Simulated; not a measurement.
**CH12GeO12Si3: a spread of methods and bases**

Aim: run CH12GeO12Si3 under a spread of inputs, and see what each costs and gives.

Method: the settings change from run to run; program: unnamed code, Gaussian basis.

## (1) The molecule

The geometry comes from an earlier relaxation with PBE0-D4 in a triple-zeta def2 set; it is a stationary point, not always the lowest conformer.

SMILES `[CH3][Ge]([O][Si](O)(O)O)([O][Si](O)(O)O)[O][Si](O)(O)O`, 29 atoms, charge 0, spin multiplicity 1.

Atoms are counted from 1 here; the program's logs count them from 0.

Bond lengths: C1–Ge2 1.910 Å, C1–H18 1.089 Å, C1–H19 1.089 Å, C1–H20 1.089 Å, Ge2–O3 1.769 Å, Ge2–O8 1.758 Å, Ge2–O13 1.771 Å, O3–Si4 1.624 Å, Si4–O5 1.645 Å, Si4–O6 1.631 Å, Si4–O7 1.622 Å, O5–H21 0.959 Å, O6–H22 0.979 Å, O7–H23 0.958 Å, O8–Si9 1.628 Å, Si9–O10 1.616 Å, Si9–O11 1.661 Å, Si9–O12 1.622 Å and more. Angles: Ge2–C1–H18 109.6°, Ge2–C1–H19 109.4°, Ge2–C1–H20 108.5°, H18–C1–H19 109.5°, H18–C1–H20 110.0°, H19–C1–H20 109.7°, C1–Ge2–O3 111.1°, C1–Ge2–O8 112.4°, C1–Ge2–O13 114.6°, O3–Ge2–O8 107.3°, O3–Ge2–O13 106.6°, O8–Ge2–O13 104.2°, Ge2–O3–Si4 136.6°, O3–Si4–O5 110.7°, O3–Si4–O6 111.7°, O3–Si4–O7 109.1°, O5–Si4–O6 105.9°, O5–Si4–O7 108.6° and more.

## (2) r2SCANh/def2-SVPD

Options: charge +1, multiplicity 2, restricted open-shell orbitals.

in.yaml reads:

```yaml
crystal:
  periodic: [false, false, false]
  atoms:
    - {symbol: C, position_ang: [-2.056465, -1.635180, -1.843370]}
    - {symbol: Ge, position_ang: [-0.629630, -0.743877, -0.938848]}
    - {symbol: O, position_ang: [-1.039728, 0.944409, -0.608340]}
    - {symbol: Si, position_ang: [-0.333216, 2.206580, 0.130028]}
    - {symbol: O, position_ang: [0.569648, 3.072815, -0.938009]}
    - {symbol: O, position_ang: [0.697051, 1.722658, 1.297474]}
    - {symbol: O, position_ang: [-1.481078, 3.175484, 0.741754]}
    - {symbol: O, position_ang: [0.860422, -0.747001, -1.871429]}
    - {symbol: Si, position_ang: [2.324115, -0.133451, -1.507412]}
    - {symbol: O, position_ang: [2.581981, 1.372447, -2.034072]}
    - {symbol: O, position_ang: [2.431116, -0.081345, 0.149614]}
    - {symbol: O, position_ang: [3.418989, -1.123269, -2.179309]}
    - {symbol: O, position_ang: [-0.173138, -1.466768, 0.612585]}
    - {symbol: Si, position_ang: [-0.930634, -1.401063, 2.058195]}
    - {symbol: O, position_ang: [-0.232352, -0.296362, 3.018787]}
    - {symbol: O, position_ang: [-2.491409, -1.081897, 1.670887]}
    - {symbol: O, position_ang: [-0.883246, -2.823879, 2.847560]}
    - {symbol: H, position_ang: [-2.288133, -1.109429, -2.769054]}
    - {symbol: H, position_ang: [-1.758230, -2.658158, -2.070398]}
    - {symbol: H, position_ang: [-2.928378, -1.642419, -1.190235]}
    - {symbol: H, position_ang: [0.089672, 3.602023, -1.578037]}
    - {symbol: H, position_ang: [1.470040, 1.211906, 0.981074]}
    - {symbol: H, position_ang: [-2.296752, 2.756086, 1.019305]}
    - {symbol: H, position_ang: [1.998868, 2.075826, -1.708895]}
    - {symbol: H, position_ang: [2.046710, -0.852632, 0.583373]}
    - {symbol: H, position_ang: [4.289701, -0.757211, -2.339594]}
    - {symbol: H, position_ang: [0.079493, 0.517757, 2.587524]}
    - {symbol: H, position_ang: [-3.138685, -1.187995, 2.369195]}
    - {symbol: H, position_ang: [-0.196714, -2.916024, 3.509647]}
basis:
  gaussian: {orbitals: def2-SVPD}
total_charge: 1
magnetization: {spin_polarized: false, initial_magnetization: 1}
hamiltonian: {xc: {name: r2SCANh}}
```

On the command line:

```bash
dft run in.yaml --threads 11 --pin off --events-out ev --progress --plain --max-ram 110592MiB --backend cuda --devices 0, --max-vram 75GiB
```

The log of the run:

```text
Functional definition: r2SCANh
  name "r2SCANh"
  cite "Bursch, Neugebauer, Ehlert & Grimme, J. Chem. Phys. 156, 134105 (2022) doi:10.1063/5.0086040"
  cite "Furness, Kaplan, Ning, Perdew & Sun, J. Phys. Chem. Lett. 11, 8208 (2020) doi:10.1021/acs.jpclett.0c02405"
  cite "Furness, Kaplan, Ning, Perdew & Sun, J. Phys. Chem. Lett. 11, 9248 (2020) doi:10.1021/acs.jpclett.0c03077"
  parent r2scan
  parameter a = 0.1
  parameter k0 = 0.174
  parameter k1 = 0.065
  parameter a1 = 4.9479
  exchange = (1 - a)*r2scan_x(k0 = k0, k1 = k1, a1 = a1) + a*exact_x
  correlation = r2scan_c
4253 factors; their error is unknown
mean field evaluation 1: about -105855.0798 eV, gradient 1.8e2 eV
mean field evaluation 2: about -105763.8701 eV, gradient 2.8e2 eV
mean field evaluation 4: about -105903.6537 eV, gradient 4.4e1 eV
mean field evaluation 8: about -105908.3032 eV, gradient 1.7e1 eV
mean field evaluation 16: about -105909.2320 eV, gradient 5.5e0 eV
mean field evaluation 32: about -105909.4648 eV, gradient 7.1e-5 eV
mean field evaluation 64: about -105908.9826 eV, gradient 7.4e0 eV
mean field evaluation 96: about -105909.3789 eV, gradient 3.8e-1 eV
mean field evaluation 128: about -105906.8039 eV, gradient 2.9e1 eV
mean field -105909.46479514 eV, -3892.1010432078 hartree, gradient 6.9e-6 eV, S^2 0.750000; 12 other end points of the search recorded, 0 dependent functions left out
reference -105909.46483597 eV, -3892.1010447084 hartree; 94, 93 occupied and 408, 409 virtual orbitals, 4253 factors
Total energy: -105909.46483597 eV, -3892.1010447084 hartree
```

Wall time 23 s (1 × H100 with 11 threads, shared host).

## (3) wB97X-V/def2-SVPD

Options: atoms shaken by 0.15 Å.

in.yaml reads:

```yaml
crystal:
  periodic: [false, false, false]
  atoms:
    - {symbol: C, position_ang: [-2.263006, -1.465649, -1.856689]}
    - {symbol: Ge, position_ang: [-0.544182, -0.553007, -0.865110]}
    - {symbol: O, position_ang: [-0.929236, 0.932163, -0.494747]}
    - {symbol: Si, position_ang: [-0.477834, 2.213551, 0.108031]}
    - {symbol: O, position_ang: [0.503650, 3.087932, -0.905025]}
    - {symbol: O, position_ang: [0.549070, 1.621213, 1.577618]}
    - {symbol: O, position_ang: [-1.383547, 3.360967, 0.848567]}
    - {symbol: O, position_ang: [0.655264, -0.793972, -2.003082]}
    - {symbol: Si, position_ang: [2.342127, 0.153973, -1.452648]}
    - {symbol: O, position_ang: [2.542875, 1.397067, -2.049350]}
    - {symbol: O, position_ang: [2.489975, 0.132344, 0.162911]}
    - {symbol: O, position_ang: [3.272821, -0.820216, -2.053552]}
    - {symbol: O, position_ang: [-0.197081, -1.442687, 0.612596]}
    - {symbol: Si, position_ang: [-1.028991, -1.540640, 2.119158]}
    - {symbol: O, position_ang: [-0.110345, -0.181475, 3.064334]}
    - {symbol: O, position_ang: [-2.259968, -0.993667, 1.603873]}
    - {symbol: O, position_ang: [-0.761601, -2.669470, 2.658316]}
    - {symbol: H, position_ang: [-2.580214, -0.967235, -2.698118]}
    - {symbol: H, position_ang: [-1.792680, -2.475402, -1.958270]}
    - {symbol: H, position_ang: [-2.810842, -1.720148, -1.194644]}
    - {symbol: H, position_ang: [0.058647, 3.725357, -1.678482]}
    - {symbol: H, position_ang: [1.426775, 1.173586, 0.960241]}
    - {symbol: H, position_ang: [-2.337788, 2.758377, 0.988311]}
    - {symbol: H, position_ang: [1.997123, 1.778637, -1.587677]}
    - {symbol: H, position_ang: [2.102653, -0.617875, 0.499347]}
    - {symbol: H, position_ang: [4.476009, -0.887935, -2.360631]}
    - {symbol: H, position_ang: [0.014638, 0.479808, 2.653739]}
    - {symbol: H, position_ang: [-2.949586, -1.296718, 2.379875]}
    - {symbol: H, position_ang: [-0.195994, -2.930864, 3.446142]}
basis:
  gaussian: {orbitals: def2-SVPD}
hamiltonian: {xc: {name: wB97X-V}}
output: {forces: true}
```

The command is unchanged.

The log of the run, shortened:

```text
Functional definition: wB97X-V
  name "wB97X-V"
  cite "Mardirossian & Head-Gordon, Phys. Chem. Chem. Phys. 16, 9904 (2014) doi:10.1039/C3CP54374A"
  cite "Becke, J. Chem. Phys. 107, 8554 (1997) doi:10.1063/1.475007"
  cite "Vydrov & Van Voorhis, J. Chem. Phys. 133, 244103 (2010) doi:10.1063/1.3521275"
[...]
      + integral(e_c_pw_opposite_spin*poly(b97_u_opposite, cos0, cos1)) + vv10(b, c)
4302 factors; their error is unknown
1516 factors; integrals over basis functions are off by at most 8.3e-6 eV
[...]
mean field -105897.42935739 eV, -3891.6587490286 hartree, gradient 1.5e-5 eV, S^2 0.000000; 0 other end points of the search recorded, 0 dependent functions left out
[...]
reference -105897.42935273 eV, -3891.6587488573 hartree; 94, 94 occupied and 408, 408 virtual orbitals, 4302 factors
Total energy: -105897.42935273 eV, -3891.6587488573 hartree
[...]
Atom 19 at    -2.810842    -1.720148    -1.194644 Å, force    -8.763923    -2.296349     9.095129 eV/Å
Atom 20 at     0.058647     3.725357    -1.678482 Å, force     1.804822    -2.748824     3.400297 eV/Å
Atom 21 at     1.426775     1.173586     0.960241 Å, force    -3.317009     1.664962     3.190466 eV/Å
Atom 22 at    -2.337788     2.758377     0.988311 Å, force     3.756393     3.100456    -0.116520 eV/Å
Atom 23 at     1.997123     1.778637    -1.587677 Å, force    -9.767829    10.405159     7.109714 eV/Å
Atom 24 at     2.102653    -0.617875     0.499347 Å, force    -1.624277    -3.303761     2.024807 eV/Å
Atom 25 at     4.476009    -0.887935    -2.360631 Å, force    -6.585695     0.631868     1.789516 eV/Å
Atom 26 at     0.014638     0.479808     2.653739 Å, force     2.786242    14.831378    -9.336045 eV/Å
Atom 27 at    -2.949586    -1.296718     2.379875 Å, force     1.340756     1.728051    -3.091674 eV/Å
Atom 28 at    -0.195994    -2.930864     3.446142 Å, force    -1.313609     0.179978    -1.837817 eV/Å
Dipole moment:    -0.300380    -0.541993    -0.049188 e Å
```

Wall time 5.5 s (1 × H100 with 11 threads, shared host).

Largest force 35.357 eV/Å, dipole 2.99 D.

## (4) r2SCAN50/STO-3G

Options: atoms shaken by 0.08 Å, density fitting with cc-pVTZ-jkfit, a grid of angular degree 11, a point charge of 1.00 e beside it.

in.yaml reads:

```yaml
crystal:
  periodic: [false, false, false]
  atoms:
    - {symbol: C, position_ang: [-2.011916, -1.473545, -1.826088]}
    - {symbol: Ge, position_ang: [-0.608608, -0.766509, -1.037032]}
    - {symbol: O, position_ang: [-1.054494, 0.910694, -0.610414]}
    - {symbol: Si, position_ang: [-0.358042, 2.240265, 0.103489]}
    - {symbol: O, position_ang: [0.585500, 2.945878, -1.008128]}
    - {symbol: O, position_ang: [0.707245, 1.611508, 1.277184]}
    - {symbol: O, position_ang: [-1.549566, 3.171272, 0.743830]}
    - {symbol: O, position_ang: [0.979125, -0.810957, -1.809105]}
    - {symbol: Si, position_ang: [2.388559, -0.022758, -1.397875]}
    - {symbol: O, position_ang: [2.625148, 1.387724, -2.031616]}
    - {symbol: O, position_ang: [2.334604, -0.148703, 0.009464]}
    - {symbol: O, position_ang: [3.463936, -1.066997, -2.260742]}
    - {symbol: O, position_ang: [-0.193550, -1.294415, 0.748778]}
    - {symbol: Si, position_ang: [-0.916885, -1.416782, 2.188610]}
    - {symbol: O, position_ang: [-0.228361, -0.312051, 2.947105]}
    - {symbol: O, position_ang: [-2.527787, -1.123216, 1.742466]}
    - {symbol: O, position_ang: [-0.780128, -2.840622, 2.929129]}
    - {symbol: H, position_ang: [-2.345041, -1.222120, -2.649972]}
    - {symbol: H, position_ang: [-1.679026, -2.867790, -1.926350]}
    - {symbol: H, position_ang: [-2.893973, -1.743918, -1.237940]}
    - {symbol: H, position_ang: [0.106365, 3.512612, -1.592702]}
    - {symbol: H, position_ang: [1.383701, 1.361608, 0.974574]}
    - {symbol: H, position_ang: [-2.334988, 2.712093, 1.034451]}
    - {symbol: H, position_ang: [1.949017, 2.049333, -1.657404]}
    - {symbol: H, position_ang: [2.176493, -0.861966, 0.406284]}
    - {symbol: H, position_ang: [4.164328, -0.612678, -2.388746]}
    - {symbol: H, position_ang: [0.211693, 0.586388, 2.515644]}
    - {symbol: H, position_ang: [-3.041809, -1.291835, 2.447466]}
    - {symbol: H, position_ang: [-0.076943, -3.000893, 3.496964]}
basis:
  gaussian: {orbitals: STO-3G, fitting: {mean_field: cc-pVTZ-jkfit}, final_grid: {core_spheres: 5, valence_spheres: 4, degree: 11}, point_charges: [{charge: 1.00, position_ang: [7.466, 0.400, 0.327]}]}
hamiltonian: {xc: {name: r2SCAN50}}
```

Launched as before.

The log of the run, shortened:

```text
Functional definition: r2SCAN50
  name "r2SCAN50"
  cite "Bursch, Neugebauer, Ehlert & Grimme, J. Chem. Phys. 156, 134105 (2022) doi:10.1063/5.0086040"
  cite "Furness, Kaplan, Ning, Perdew & Sun, J. Phys. Chem. Lett. 11, 8208 (2020) doi:10.1021/acs.jpclett.0c02405"
  cite "Furness, Kaplan, Ning, Perdew & Sun, J. Phys. Chem. Lett. 11, 9248 (2020) doi:10.1021/acs.jpclett.0c03077"
  parent r2scan
[...]
1957 factors; integrals over basis functions are off by at most 1.8e-2 eV
[...]
mean field -104656.20286153 eV, -3846.0445166391 hartree, gradient 2.8e-5 eV, S^2 0.000000; 0 other end points of the search recorded, 0 dependent functions left out
reference -104656.20287347 eV, -3846.0445170780 hartree; 94, 94 occupied and 28, 28 virtual orbitals, 1957 factors
Total energy: -104656.20287347 eV, -3846.0445170780 hartree
```

Wall time 1.9 s (1 × H100 with 11 threads, shared host).

## (5) BLYP/aug-cc-pVDZ

Options: D3(BJ) with three-body dispersion.

in.yaml reads:

```yaml
crystal:
  periodic: [false, false, false]
  atoms:
    - {symbol: C, position_ang: [-2.056465, -1.635180, -1.843370]}
    - {symbol: Ge, position_ang: [-0.629630, -0.743877, -0.938848]}
    - {symbol: O, position_ang: [-1.039728, 0.944409, -0.608340]}
    - {symbol: Si, position_ang: [-0.333216, 2.206580, 0.130028]}
    - {symbol: O, position_ang: [0.569648, 3.072815, -0.938009]}
    - {symbol: O, position_ang: [0.697051, 1.722658, 1.297474]}
    - {symbol: O, position_ang: [-1.481078, 3.175484, 0.741754]}
    - {symbol: O, position_ang: [0.860422, -0.747001, -1.871429]}
    - {symbol: Si, position_ang: [2.324115, -0.133451, -1.507412]}
    - {symbol: O, position_ang: [2.581981, 1.372447, -2.034072]}
    - {symbol: O, position_ang: [2.431116, -0.081345, 0.149614]}
    - {symbol: O, position_ang: [3.418989, -1.123269, -2.179309]}
    - {symbol: O, position_ang: [-0.173138, -1.466768, 0.612585]}
    - {symbol: Si, position_ang: [-0.930634, -1.401063, 2.058195]}
    - {symbol: O, position_ang: [-0.232352, -0.296362, 3.018787]}
    - {symbol: O, position_ang: [-2.491409, -1.081897, 1.670887]}
    - {symbol: O, position_ang: [-0.883246, -2.823879, 2.847560]}
    - {symbol: H, position_ang: [-2.288133, -1.109429, -2.769054]}
    - {symbol: H, position_ang: [-1.758230, -2.658158, -2.070398]}
    - {symbol: H, position_ang: [-2.928378, -1.642419, -1.190235]}
    - {symbol: H, position_ang: [0.089672, 3.602023, -1.578037]}
    - {symbol: H, position_ang: [1.470040, 1.211906, 0.981074]}
    - {symbol: H, position_ang: [-2.296752, 2.756086, 1.019305]}
    - {symbol: H, position_ang: [1.998868, 2.075826, -1.708895]}
    - {symbol: H, position_ang: [2.046710, -0.852632, 0.583373]}
    - {symbol: H, position_ang: [4.289701, -0.757211, -2.339594]}
    - {symbol: H, position_ang: [0.079493, 0.517757, 2.587524]}
    - {symbol: H, position_ang: [-3.138685, -1.187995, 2.369195]}
    - {symbol: H, position_ang: [-0.196714, -2.916024, 3.509647]}
basis:
  gaussian: {orbitals: aug-cc-pVDZ}
hamiltonian: {xc: {name: BLYP}, dispersion: d3bjatm}
```

The command is unchanged.

The log of the run:

```text
Functional definition: BLYP
  name "BLYP"
  cite "Becke, Phys. Rev. A 38, 3098 (1988) doi:10.1103/PhysRevA.38.3098"
  cite "Lee, Yang & Parr, Phys. Rev. B 37, 785 (1988) doi:10.1103/PhysRevB.37.785"
  parameter beta = 0.0042
  parameter a = 0.04918
  parameter b = 0.132
  parameter c = 0.2533
  parameter d = 0.349
  exchange = b88_x(beta = beta)
  correlation = lyp_c(a = a, b = b, c = c, d = d)
4456 factors; their error is unknown
mean field evaluation 1: about -105889.5769 eV, gradient 2.1e2 eV
mean field evaluation 2: about -105626.2243 eV, gradient 4.0e2 eV
mean field evaluation 4: about -105962.5404 eV, gradient 3.5e1 eV
mean field evaluation 8: about -105965.2738 eV, gradient 4.3e-1 eV
mean field evaluation 16: about -105965.0874 eV, gradient 6.4e-3 eV
mean field -105965.08742640 eV, -3894.1451372043 hartree, gradient 7.3e-5 eV, S^2 0.000000; 0 other end points of the search recorded, 0 dependent functions left out
reference -105965.08820487 eV, -3894.1451658124 hartree; 94, 94 occupied and 430, 430 virtual orbitals, 4456 factors
Total energy: -105967.25376236 eV, -3894.2247485825 hartree
```

It took 2.3 s on 1 × H100 with 11 threads, shared host.

## (6) CAM-B3LYP/pcseg-2

Options: a point charge of 0.50 e beside it.

Edit in.yaml of step 5 so:

```diff
@@ -33,3 +33,4 @@
 basis:
-  gaussian: {orbitals: aug-cc-pVDZ}
-hamiltonian: {xc: {name: BLYP}, dispersion: d3bjatm}
+  gaussian: {orbitals: pcseg-2, point_charges: [{charge: 0.50, position_ang: [7.213, 0.613, 0.764]}]}
+hamiltonian: {xc: {name: CAM-B3LYP}}
+output: {forces: true}
```

Same command.

The log of the run, shortened:

```text
Functional definition: CAM-B3LYP
  name "CAM-B3LYP"
  cite "Yanai, Tew & Handy, Chem. Phys. Lett. 393, 51 (2004) doi:10.1016/j.cplett.2004.06.011"
  cite "Iikura, Tsuneda, Yanai & Hirao, J. Chem. Phys. 115, 3540 (2001) doi:10.1063/1.1383587"
  cite "Becke, Phys. Rev. A 38, 3098 (1988) doi:10.1103/PhysRevA.38.3098"
  cite "Lee, Yang & Parr, Phys. Rev. B 37, 785 (1988) doi:10.1103/PhysRevB.37.785"
  cite "Vosko, Wilk & Nusair, Can. J. Phys. 58, 1200 (1980) doi:10.1139/p80-159"
[...]
  # Exact exchange under (alpha + beta erf(omega r))/r, Becke's under what is left of 1/r.
[...]
3861 factors; their error is unknown
879 factors; integrals over basis functions are off by at most 8.2e-6 eV
[...]
mean field -105980.26836362 eV, -3894.7030263571 hartree, gradient 2.1e-5 eV, S^2 0.000000; 0 other end points of the search recorded, 0 dependent functions left out
[...]
Atom 19 at    -2.928378    -1.642419    -1.190235 Å, force     0.074834    -0.004036    -0.074258 eV/Å
Atom 20 at     0.089672     3.602023    -1.578037 Å, force     0.052168     0.032874     0.000245 eV/Å
Atom 21 at     1.470040     1.211906     0.981074 Å, force    -0.133624     0.111953     0.143669 eV/Å
Atom 22 at    -2.296752     2.756086     1.019305 Å, force    -0.024394     0.096642     0.012138 eV/Å
Atom 23 at     1.998868     2.075826    -1.708895 Å, force     0.012798     0.066197    -0.071936 eV/Å
Atom 24 at     2.046710    -0.852632     0.583373 Å, force    -0.016967     0.031652     0.037023 eV/Å
Atom 25 at     4.289701    -0.757211    -2.339594 Å, force    -0.084793    -0.088589    -0.118583 eV/Å
Atom 26 at     0.079493     0.517757     2.587524 Å, force    -0.022879    -0.043319     0.139311 eV/Å
Atom 27 at    -3.138685    -1.187995     2.369195 Å, force    -0.052037     0.015488    -0.062150 eV/Å
Atom 28 at    -0.196714    -2.916024     3.509647 Å, force    -0.071338    -0.074645     0.007883 eV/Å
Dipole moment:    -0.786500    -0.110898    -0.143896 e Å
```

It took 4.8 s on 1 × H100 with 11 threads, shared host.

Largest force 0.521 eV/Å, dipole 3.88 D.

## (7) r2SCAN50/6-31G*

Edit in.yaml of step 6 so:

```diff
@@ -33,4 +33,4 @@
 basis:
-  gaussian: {orbitals: pcseg-2, point_charges: [{charge: 0.50, position_ang: [7.213, 0.613, 0.764]}]}
-hamiltonian: {xc: {name: CAM-B3LYP}}
+  gaussian: {orbitals: "6-31G*"}
+hamiltonian: {xc: {name: r2SCAN50}}
 output: {forces: true}
```

Same command.

The log of the run, shortened:

```text
Functional definition: r2SCAN50
  name "r2SCAN50"
  cite "Bursch, Neugebauer, Ehlert & Grimme, J. Chem. Phys. 156, 134105 (2022) doi:10.1063/5.0086040"
  cite "Furness, Kaplan, Ning, Perdew & Sun, J. Phys. Chem. Lett. 11, 8208 (2020) doi:10.1021/acs.jpclett.0c02405"
  cite "Furness, Kaplan, Ning, Perdew & Sun, J. Phys. Chem. Lett. 11, 9248 (2020) doi:10.1021/acs.jpclett.0c03077"
  parent r2scan
[...]
2831 factors; integrals over basis functions are off by at most 1.0e-3 eV
[...]
mean field -105934.34890359 eV, -3893.0155173262 hartree, gradient 3.5e-5 eV, S^2 0.000000; 0 other end points of the search recorded, 0 dependent functions left out
[...]
reference -105934.34891406 eV, -3893.0155177110 hartree; 94, 94 occupied and 217, 217 virtual orbitals, 2831 factors
Total energy: -105934.34891406 eV, -3893.0155177110 hartree
[...]
Atom 19 at    -2.928378    -1.642419    -1.190235 Å, force     0.180553     0.001942    -0.125555 eV/Å
Atom 20 at     0.089672     3.602023    -1.578037 Å, force     0.115207    -0.162463     0.204789 eV/Å
Atom 21 at     1.470040     1.211906     0.981074 Å, force    -0.194269     0.189781     0.118431 eV/Å
Atom 22 at    -2.296752     2.756086     1.019305 Å, force     0.256464     0.104548    -0.103632 eV/Å
Atom 23 at     1.998868     2.075826    -1.708895 Å, force     0.193999    -0.176914    -0.086399 eV/Å
Atom 24 at     2.046710    -0.852632     0.583373 Å, force     0.097190     0.187832    -0.146569 eV/Å
Atom 25 at     4.289701    -0.757211    -2.339594 Å, force    -0.297263    -0.075744     0.062857 eV/Å
Atom 26 at     0.079493     0.517757     2.587524 Å, force    -0.079966    -0.230046     0.135946 eV/Å
Atom 27 at    -3.138685    -1.187995     2.369195 Å, force     0.222211     0.004587    -0.186128 eV/Å
Atom 28 at    -0.196714    -2.916024     3.509647 Å, force    -0.208585     0.070324    -0.211164 eV/Å
Dipole moment:    -0.628136    -0.072941    -0.082238 e Å
```

Run time: 2.6 s. Hardware: 1 × H100 with 11 threads, shared host.

Largest force 0.418 eV/Å, dipole 3.06 D.

(Part 1 of 2 ends here.)

Hardware for the timed runs behind this: one NVIDIA H100 GPU, with 11 threads (processor not recorded). The program was a development build.
